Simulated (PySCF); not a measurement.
# One shape, several levels: GeClF (SMILES [F][Ge][Cl])

Aim: a comparison of 4 runs (B3LYP/STO-3G, BCCD(T)/STO-3G, CCSDT/STO-3G, CCSD(T)/STO-3G) of GeClF. The job is set up through a Python script.

The results are computed with PySCF 2.14.0.

5 further runs of the same task are left out: 1 that didn't finish, 4 set aside as unsound or not needed.

## Step 1: The structure to begin with

The species is GeClF (3 atoms), meant as a singlet with charge 0. SMILES: `[F][Ge][Cl]`. The F1–Ge2 distance was set to 2.622 Å, away from the relaxed value. At this shape a bond of the SMILES string is far longer than usual.

Bond lengths: Ge2–Cl3 2.180 Å. A long bond or contact: F1–Ge2 2.622 Å.

## Step 2: A single-point energy at B3LYP/STO-3G (run 1)

The input, run.py:

```python
from pyscf import gto, dft

molecule = gto.M(
    atom='''
F      0.546997     2.110246     0.514448
Ge    -0.762800     0.035600    -0.410300
Cl     0.641600    -1.519100     0.191000
''',
    basis='sto-3g',
    max_memory=1860,
    verbose=4,
    spin=0,
)

mf = dft.RKS(molecule)
mf.xc = 'b3lyp'
mf.conv_tol = 1e-10
mf.grids.level = 5
mf.kernel()
if not mf.converged:
    mf = mf.newton().run(mf.mo_coeff, mf.mo_occ)

e_final = mf.e_tot
print('Final energy', e_final)
```

Started as:

```bash
$ OMP_NUM_THREADS=1 python run.py
```

The log of the run:

```text
PySCF version 2.14.0

[INPUT] num. atoms = 3
[INPUT] num. electrons = 58
[INPUT] charge = 0
[INPUT] spin (= nelec alpha-beta = 2S) = 0
[INPUT] symmetry False subgroup None
[INPUT] Mole.unit = angstrom
[INPUT] Symbol           X                Y                Z      unit          X                Y                Z       unit  Magmom
[INPUT]  1 F      0.546997000000   2.110246000000   0.514448000000 AA    1.033674520959   3.987786995459   0.972165825330 Bohr   0.0
[INPUT]  2 Ge    -0.762800000000   0.035600000000  -0.410300000000 AA   -1.441483087818   0.067274250035  -0.775354628909 Bohr   0.0
[INPUT]  3 Cl     0.641600000000  -1.519100000000   0.191000000000 AA    1.212448281521  -2.870682955827   0.360937689792 Bohr   0.0

nuclear repulsion = 212.408473956912
number of shells = 16
number of NR pGTOs = 96
number of NR cGTOs = 32
basis = sto-3g
ecp = {}

[... 72 lines left out ...]
SCF not converged.
SCF energy = -2606.0746192875
[... 22 lines left out ...]
becke partition: Becke, JCP 88, 2547 (1988); DOI:10.1063/1.454033
pruning grids: <function nwchem_prune>
grids dens level: 5
symmetrized grids: False
atomic radii adjust function: <function treutler_atomic_radii_adjust>
small_rho_cutoff = 0
******** <class 'pyscf.dft.rks.RKS'> Newton solver flags ********
SCF tol = 1e-10
conv_tol_grad = None
max. SCF cycles = 50
direct_scf = True
direct_scf_tol = 1e-13
max_cycle_inner = 12
max_stepsize = 0.05
ah_start_tol = 1e+09
ah_level_shift = 0
ah_conv_tol = 1e-12
ah_lindep = 1e-14
ah_start_cycle = 1
ah_max_cycle = 40
ah_grad_trust_region = 2.5
kf_interval = 4
kf_trust_region = 5
canonicalization = True
Set conv_tol_grad to 1e-05
  HOMO = -0.0118977952260234  LUMO = 0.426943013974753  gap/eV = 11.94147
Initial guess E= -2606.0746192875  |g|= 0.491656
macro= 0  E= -2606.42377558982  delta_E= -0.349156  |g|= 0.626412  2 KF 14 JK
macro= 1  E= -2606.46570711882  delta_E= -0.0419315  |g|= 0.0328283  3 KF 9 JK
macro= 2  E= -2606.46717617205  delta_E= -0.00146905  |g|= 0.00433637  3 KF 10 JK
macro= 3  E= -2606.46718051605  delta_E= -4.344e-06  |g|= 4.36855e-06  3 KF 12 JK
macro= 4  E= -2606.46718051605  delta_E= -3.18323e-12  |g|= 3.26098e-06  1 KF 2 JK
Canonicalize SCF orbitals
macro X = 5  E=-2606.46718051605  |g|= 3.26098e-06  total 13 KF 53 JK
converged SCF energy = -2606.46718051605
Final energy -2606.4671805160547
```

Wall time 24 s (1 thread of Arm Neoverse V1, shared host); peak memory 0.28 GiB.

## Step 3: The energy at BCCD(T)/STO-3G (run 2)

The input, job.py:

```python
from pyscf import gto, cc
from pyscf.cc.bccd import bccd_kernel_

system = gto.M(
    atom='''
F    0.546997   2.110246   0.514448
Ge  -0.762800   0.035600  -0.410300
Cl   0.641600  -1.519100   0.191000
''',
    verbose=4,
    basis='sto-3g',
    max_memory=1860,
    spin=0,
    charge=0,
)

mf = system.RHF()
mf.conv_tol = 1e-10
mf.kernel()
if not mf.converged:
    mf = mf.newton().run(mf.mo_coeff, mf.mo_occ)

mycc = cc.CCSD(mf, frozen=15).run()
mycc = bccd_kernel_(mycc, diis=True)
e_t = mycc.ccsd_t()
etot = mycc.e_tot + e_t
print('E(%s) = %.9f' % ('BCCD(T)', etot))
```

Started as:

```bash
$ OMP_NUM_THREADS=1 python job.py
```

The log of the run:

```text
PySCF version 2.14.0

[INPUT] num. atoms = 3
[INPUT] num. electrons = 58
[INPUT] charge = 0
[INPUT] spin (= nelec alpha-beta = 2S) = 0
[INPUT] symmetry False subgroup None
[INPUT] Mole.unit = angstrom
[INPUT] Symbol           X                Y                Z      unit          X                Y                Z       unit  Magmom
[INPUT]  1 F      0.546997000000   2.110246000000   0.514448000000 AA    1.033674520959   3.987786995459   0.972165825330 Bohr   0.0
[INPUT]  2 Ge    -0.762800000000   0.035600000000  -0.410300000000 AA   -1.441483087818   0.067274250035  -0.775354628909 Bohr   0.0
[INPUT]  3 Cl     0.641600000000  -1.519100000000   0.191000000000 AA    1.212448281521  -2.870682955827   0.360937689792 Bohr   0.0

nuclear repulsion = 212.408473956912
number of shells = 16
number of NR pGTOs = 96
number of NR cGTOs = 32
basis = sto-3g
ecp = {}

[... 47 lines left out ...]
converged SCF energy = -2604.21121528057
[... 12 lines left out ...]
Init t2, MP2 energy = -2604.30890634301  E_corr(MP2) -0.0976910624342415
[... 22 lines left out ...]
CCSD converged
[... 32 lines left out ...]
CCSD converged
[... 31 lines left out ...]
CCSD converged
[... 24 lines left out ...]
CCSD converged
[... 21 lines left out ...]
CCSD converged
[... 18 lines left out ...]
CCSD converged
[... 16 lines left out ...]
CCSD converged
[... 16 lines left out ...]
CCSD converged
[... 19 lines left out ...]
CCSD converged
[... 17 lines left out ...]
CCSD converged
[... 3 lines left out ...]
******** <class 'pyscf.cc.ccsd.CCSD'> ********
CC2 = 0
CCSD nocc = 14, nmo = 17
frozen orbitals 15
max_cycle = 50
direct = 0
conv_tol = 1e-07
conv_tol_normt = 1e-05
diis_space = 6
diis_start_cycle = 0
diis_start_energy_diff = 1e+09
Init E_corr(CCSD) = -0.164312958303186
cycle = 1  E_corr(CCSD) = -0.164312403807132  dE = 5.54496054e-07  norm(t1,t2) = 2.9544e-05
cycle = 2  E_corr(CCSD) = -0.164312850073067  dE = -4.46265934e-07  norm(t1,t2) = 4.34989e-06
cycle = 3  E_corr(CCSD) = -0.164312634770462  dE = 2.15302604e-07  norm(t1,t2) = 1.89499e-06
cycle = 4  E_corr(CCSD) = -0.164312698889692  dE = -6.41192301e-08  norm(t1,t2) = 7.55792e-07
CCSD converged
E(CCSD) = -2604.364310695767  E_corr = -0.1643126988896924
BCC iter:    9  E:   -2604.364310695767  dE:    2.691e-08  |t1|:    1.209e-05

******** <class 'pyscf.cc.ccsd.CCSD'> ********
CC2 = 0
CCSD nocc = 14, nmo = 17
frozen orbitals 15
max_cycle = 50
direct = 0
conv_tol = 1e-07
conv_tol_normt = 1e-05
diis_space = 6
diis_start_cycle = 0
diis_start_energy_diff = 1e+09
Init E_corr(CCSD) = -0.164312656971516
cycle = 1  E_corr(CCSD) = -0.164312511210719  dE = 1.45760798e-07  norm(t1,t2) = 6.29002e-06
cycle = 2  E_corr(CCSD) = -0.164312596556597  dE = -8.5345878e-08  norm(t1,t2) = 9.00768e-07
CCSD converged
E(CCSD) = -2604.364310711777  E_corr = -0.1643125965565967
BCC iter:   10  E:   -2604.364310711777  dE:   -1.601e-08  |t1|:    6.484e-06
CCSD(T) correction = -0.00289999772651021
E(BCCD(T)) = -2604.367210710
```

It took 1.9 s on 1 thread of Arm Neoverse V1, shared host; peak memory 0.12 GiB.

Run 3 isn't shown in full; the table further down has it.

## Step 4: The energy at CCSD(T)/STO-3G (run 4)

The input, mol.xyz:

```xyz
3

F      0.546997     2.110246     0.514448
Ge    -0.762800     0.035600    -0.410300
Cl     0.641600    -1.519100     0.191000
```

The input, calc.py:

```python
from pyscf import gto, cc

mol = gto.Mole()
mol.atom = 'mol.xyz'
mol.max_memory = 1860
mol.charge = 0
mol.basis = 'sto-3g'
mol.spin = 0
mol.verbose = 3
mol.build()

mf = mol.RHF()
mf.conv_tol = 1e-10
mf.kernel()
if not mf.converged:
    mf = mf.newton().run(mf.mo_coeff, mf.mo_occ)

mycc = cc.CCSD(mf, frozen=15)
mycc.kernel()
e_t = mycc.ccsd_t()
e_tot = mycc.e_tot + e_t
print(f'total energy: {e_tot:.8f} hartree')
```

Started as:

```bash
$ OMP_NUM_THREADS=1 python calc.py
```

The log of the run:

```text
converged SCF energy = -2604.21121528057
E(CCSD) = -2604.364688604578  E_corr = -0.153473324003165
CCSD(T) correction = -0.00277646343032111
total energy: -2604.36746507 hartree
```

It took 1.2 s on 1 thread of Arm Neoverse V1, shared host; peak memory 0.12 GiB.

## Step 5: All runs side by side

```csv
run,level,integration grid,frozen core orbitals,energy (Eh),dipole moment (D) of the reference,HOMO energy (eV),LUMO energy (eV),wall time
1,B3LYP/STO-3G,5,–,-2606.467181,2.34,-3.02,-0.76,24 s
2,BCCD(T)/STO-3G,–,15,-2604.367211,–,–,–,1.9 s
3,CCSDT/STO-3G,–,15,-2604.369433,3.06,-5.68,3.03,6.6 s
4,CCSD(T)/STO-3G,–,15,-2604.367465,3.06,-5.68,3.03,1.2 s
```

## Step 6: What came out

| quantity | value |
| --- | --- |
| run 4: total energy | -2604.36747 Eh |
| run 4: dipole moment (Hartree–Fock density) | 3.06 D |
| run 4: HOMO energy (Hartree–Fock orbitals) | -5.68 eV |
| run 4: LUMO energy (Hartree–Fock orbitals) | 3.03 eV |
| run 4: HOMO–LUMO gap (Hartree–Fock orbitals) | 8.71 eV |
| run 4: correlation energy (15 core orbitals frozen) | -156.2 mEh |
| run 4: (T) correction | -2.78 mEh |
| run 4: T1 diagnostic | 0.025 |

What this shows: In runs 1, 2, 3, 4 the basis is minimal, so the values are rough. All runs together took 34 s, the longest 24 s.
